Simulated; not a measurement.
# C18H14: a spread of methods and bases, part 2 of 2

Gaussian basis; the settings change from run to run. The steps go on from the part before.

## 5. r2SCAN/6-31G*

This run has coordinates scaled by 0.96, rVV10 dispersion, high accuracy, the search for lower states set to full.

Input file in.yaml:

```yaml
crystal:
  periodic: [false, false, false]
  atoms:
    - {symbol: C, position_ang: [-5.500249, 0.031547, 0.081410]}
    - {symbol: C, position_ang: [-4.829059, 0.938684, -0.645964]}
    - {symbol: C, position_ang: [-3.489252, 0.931795, -0.665318]}
    - {symbol: C, position_ang: [-2.788997, 0.016152, 0.041413]}
    - {symbol: C, position_ang: [-1.368506, 0.007949, 0.020264]}
    - {symbol: C, position_ang: [-0.662678, 1.158242, -0.048766]}
    - {symbol: C, position_ang: [0.674320, 1.150645, -0.065710]}
    - {symbol: C, position_ang: [1.368487, -0.007891, -0.020267]}
    - {symbol: C, position_ang: [2.788990, -0.016103, -0.041281]}
    - {symbol: C, position_ang: [3.468962, -0.998187, -0.674819]}
    - {symbol: C, position_ang: [4.808756, -1.005143, -0.695304]}
    - {symbol: C, position_ang: [5.500235, -0.031647, -0.081591]}
    - {symbol: C, position_ang: [4.838499, 0.949501, 0.552447]}
    - {symbol: C, position_ang: [3.498697, 0.958054, 0.571532]}
    - {symbol: C, position_ang: [0.662613, -1.158341, 0.045830]}
    - {symbol: C, position_ang: [-0.674296, -1.150445, 0.068498]}
    - {symbol: C, position_ang: [-3.478429, -0.891655, 0.768587]}
    - {symbol: C, position_ang: [-4.818205, -0.883014, 0.789208]}
    - {symbol: H, position_ang: [-6.550183, 0.037508, 0.097000]}
    - {symbol: H, position_ang: [-5.353160, 1.652210, -1.211340]}
    - {symbol: H, position_ang: [-2.974642, 1.628319, -1.259686]}
    - {symbol: H, position_ang: [-1.172175, 2.076177, -0.070736]}
    - {symbol: H, position_ang: [1.193138, 2.061038, -0.134151]}
    - {symbol: H, position_ang: [2.937718, -1.749304, -1.181592]}
    - {symbol: H, position_ang: [5.316634, -1.771872, -1.202903]}
    - {symbol: H, position_ang: [6.550170, -0.037670, -0.097141]}
    - {symbol: H, position_ang: [5.370024, 1.710236, 1.044653]}
    - {symbol: H, position_ang: [2.991351, 1.715292, 1.093427]}
    - {symbol: H, position_ang: [1.172677, -2.074671, 0.099153]}
    - {symbol: H, position_ang: [-1.193544, -2.062397, 0.105983]}
    - {symbol: H, position_ang: [-2.954407, -1.594367, 1.347183]}
    - {symbol: H, position_ang: [-5.333500, -1.590623, 1.369970]}
basis:
  gaussian: {orbitals: "6-31G*"}
hamiltonian: {xc: {name: r2SCAN}, dispersion: rvv10}
accuracy: high
scf: {lower_state_search: full}
output: {forces: true}
```

Launch:

```bash
$ dft run in.yaml --threads 2 --pin off --events-out ev --progress --plain --max-ram 32768MiB --backend cuda --devices 0, --max-vram 18GiB
```

Standard output:

```text
Functional definition: r2SCAN+rVV10
  name "r2SCAN+rVV10"
  cite "Furness, Kaplan, Ning, Perdew & Sun, J. Phys. Chem. Lett. 11, 8208 (2020) doi:10.1021/acs.jpclett.0c02405"
  cite "Furness, Kaplan, Ning, Perdew & Sun, J. Phys. Chem. Lett. 11, 9248 (2020) doi:10.1021/acs.jpclett.0c03077"
  cite "Vydrov & Van Voorhis, J. Chem. Phys. 133, 244103 (2010) doi:10.1063/1.3521275"
  cite "Sabatini, Gorni & de Gironcoli, Phys. Rev. B 87, 041108(R) (2013) doi:10.1103/PhysRevB.87.041108"
  cite "Ning et al., Phys. Rev. B 106, 075422 (2022) doi:10.1103/PhysRevB.106.075422"
  parent "r2scan"
  parameter k0 = 0.174
  parameter k1 = 0.065
  parameter a1 = 4.9479
  exchange = r2scan_x(k0 = k0, k1 = k1, a1 = a1)
  correlation = r2scan_c + rvv10(11.95, 0.0093)
7290 factors; integrals over basis functions are off by at most 4.7e-8 eV
mean field evaluation 1: about -18855.9424 eV, gradient 8.9e1 eV
mean field evaluation 2: about -18855.9284 eV, gradient 8.9e1 eV
mean field evaluation 4: about -18876.2444 eV, gradient 8.6e0 eV
mean field evaluation 8: about -18876.4025 eV, gradient 3.6e-1 eV
mean field evaluation 16: about -18876.4028 eV, gradient 1.8e-4 eV
mean field -18876.40283806 eV, -693.6950094132 hartree, gradient 3.7e-8 eV, S^2 0.000000; 0 other end points of the search recorded, 0 dependent functions left out
the calculation of the forces begins
reference -18876.40283903 eV, -693.6950094490 hartree; 61, 61 occupied and 237, 237 virtual orbitals, 7290 factors
Total energy: -18876.40283903 eV, -693.6950094490 hartree
Atom 0 at    -5.500249     0.031547     0.081410 Å, force    -1.649774     0.009383     0.027972 eV/Å
Atom 1 at    -4.829059     0.938684    -0.645964 Å, force    -0.834374     1.107577    -0.849028 eV/Å
Atom 2 at    -3.489252     0.931795    -0.665318 Å, force     0.740408     1.000173    -0.751808 eV/Å
Atom 3 at    -2.788997     0.016152     0.041413 Å, force     0.752024    -0.004755    -0.012733 eV/Å
Atom 4 at    -1.368506     0.007949     0.020264 Å, force    -0.792919     0.004555     0.011543 eV/Å
Atom 5 at    -0.662678     1.158242    -0.048766 Å, force    -0.745551     1.253871    -0.083904 eV/Å
Atom 6 at     0.674320     1.150645    -0.065710 Å, force     0.758593     1.247707    -0.039749 eV/Å
Atom 7 at     1.368487    -0.007891    -0.020267 Å, force     0.792877    -0.004851    -0.012306 eV/Å
Atom 8 at     2.788990    -0.016103    -0.041281 Å, force    -0.752733     0.004477     0.010182 eV/Å
Atom 9 at     3.468962    -0.998187    -0.674819 Å, force    -0.760451    -1.067980    -0.626911 eV/Å
Atom 10 at     4.808756    -1.005143    -0.695304 Å, force     0.809988    -1.187818    -0.759432 eV/Å
Atom 11 at     5.500235    -0.031647    -0.081591 Å, force     1.650121    -0.009273    -0.022534 eV/Å
Atom 12 at     4.838499     0.949501     0.552447 Å, force     0.846577     1.178859     0.732796 eV/Å
Atom 13 at     3.498697     0.958054     0.571532 Å, force    -0.728698     1.075688     0.650092 eV/Å
Atom 14 at     0.662613    -1.158341     0.045830 Å, force     0.745235    -1.255962     0.017792 eV/Å
Atom 15 at    -0.674296    -1.150445     0.068498 Å, force    -0.757169    -1.245364     0.106628 eV/Å
Atom 16 at    -3.478429    -0.891655     0.768587 Å, force     0.749800    -1.006610     0.731313 eV/Å
Atom 17 at    -4.818205    -0.883014     0.789208 Å, force    -0.822820    -1.099938     0.870017 eV/Å
Atom 18 at    -6.550183     0.037508     0.097000 Å, force    -1.559332     0.009069     0.022891 eV/Å
Atom 19 at    -5.353160     1.652210    -1.211340 Å, force    -0.777445     1.058703    -0.836299 eV/Å
Atom 20 at    -2.974642     1.628319    -1.259686 Å, force     0.758144     1.023617    -0.882674 eV/Å
Atom 21 at    -1.172175     2.076177    -0.070736 Å, force    -0.757583     1.367672    -0.022253 eV/Å
Atom 22 at     1.193138     2.061038    -0.134151 Å, force     0.770768     1.355714    -0.112932 eV/Å
Atom 23 at     2.937718    -1.749304    -1.181592 Å, force    -0.783193    -1.104894    -0.754352 eV/Å
Atom 24 at     5.316634    -1.771872    -1.202903 Å, force     0.753223    -1.137089    -0.750398 eV/Å
Atom 25 at     6.550170    -0.037670    -0.097141 Å, force     1.559305    -0.009058    -0.023190 eV/Å
Atom 26 at     5.370024     1.710236     1.044653 Å, force     0.787717     1.127899     0.727000 eV/Å
Atom 27 at     2.991351     1.715292     1.093427 Å, force    -0.747810     1.113921     0.777935 eV/Å
Atom 28 at     1.172677    -2.074671     0.099153 Å, force     0.758055    -1.364645     0.090206 eV/Å
Atom 29 at    -1.193544    -2.062397     0.105983 Å, force    -0.772006    -1.358826     0.044516 eV/Å
Atom 30 at    -2.954407    -1.594367     1.347183 Å, force     0.772579    -1.032768     0.861533 eV/Å
Atom 31 at    -5.333500    -1.590623     1.369970 Å, force    -0.763557    -1.049054     0.858085 eV/Å
Dipole moment:     0.000013    -0.000012    -0.000022 e Å
```

Run time: 24 s. Hardware: 1 × H100 (card shared with other runs) with 2 threads of AMD EPYC 7R13, shared host; peak host memory 1.9 GiB.

Largest force 1.650 eV/Å, dipole 0.00 D.

## 6. The runs in one table

```csv
level,charge,multiplicity,geometry,functions,energy (eV),time
wB97M-V/cc-pVTZ-DK,0,1,"relaxed, point charge",736,-18900.342,16 s
wB97/ANO-RCC-VTZP,0,1,shaken,736,-18874.991,26 s
r2SCAN/aug-cc-pVDZ,0,1,relaxed,540,-18886.124,8.5 s
r2SCAN/6-31G*,0,1,scaled,298,-18876.403,24 s
```

## 7. What came out

This closing draws on all 2 parts.

| quantity | value |
| --- | --- |
| runs | 4 |
| quickest | r2SCAN/aug-cc-pVDZ, 8.5 s |
| slowest | wB97/ANO-RCC-VTZP, 26 s |

**Reading.** The runs differ in state or geometry as well as level, so their energies can't be set against each other. Run time spans a factor of 3, from r2SCAN/aug-cc-pVDZ to wB97/ANO-RCC-VTZP. The jobs differ in tasks and options as well as level. At the r2SCAN-D4/def2-SVP geometry and in the same state, runs without warnings or point charges leave forces up to 0.09 eV/Å (r2SCAN/aug-cc-pVDZ), against 1.7 eV/Å where the atoms were moved.
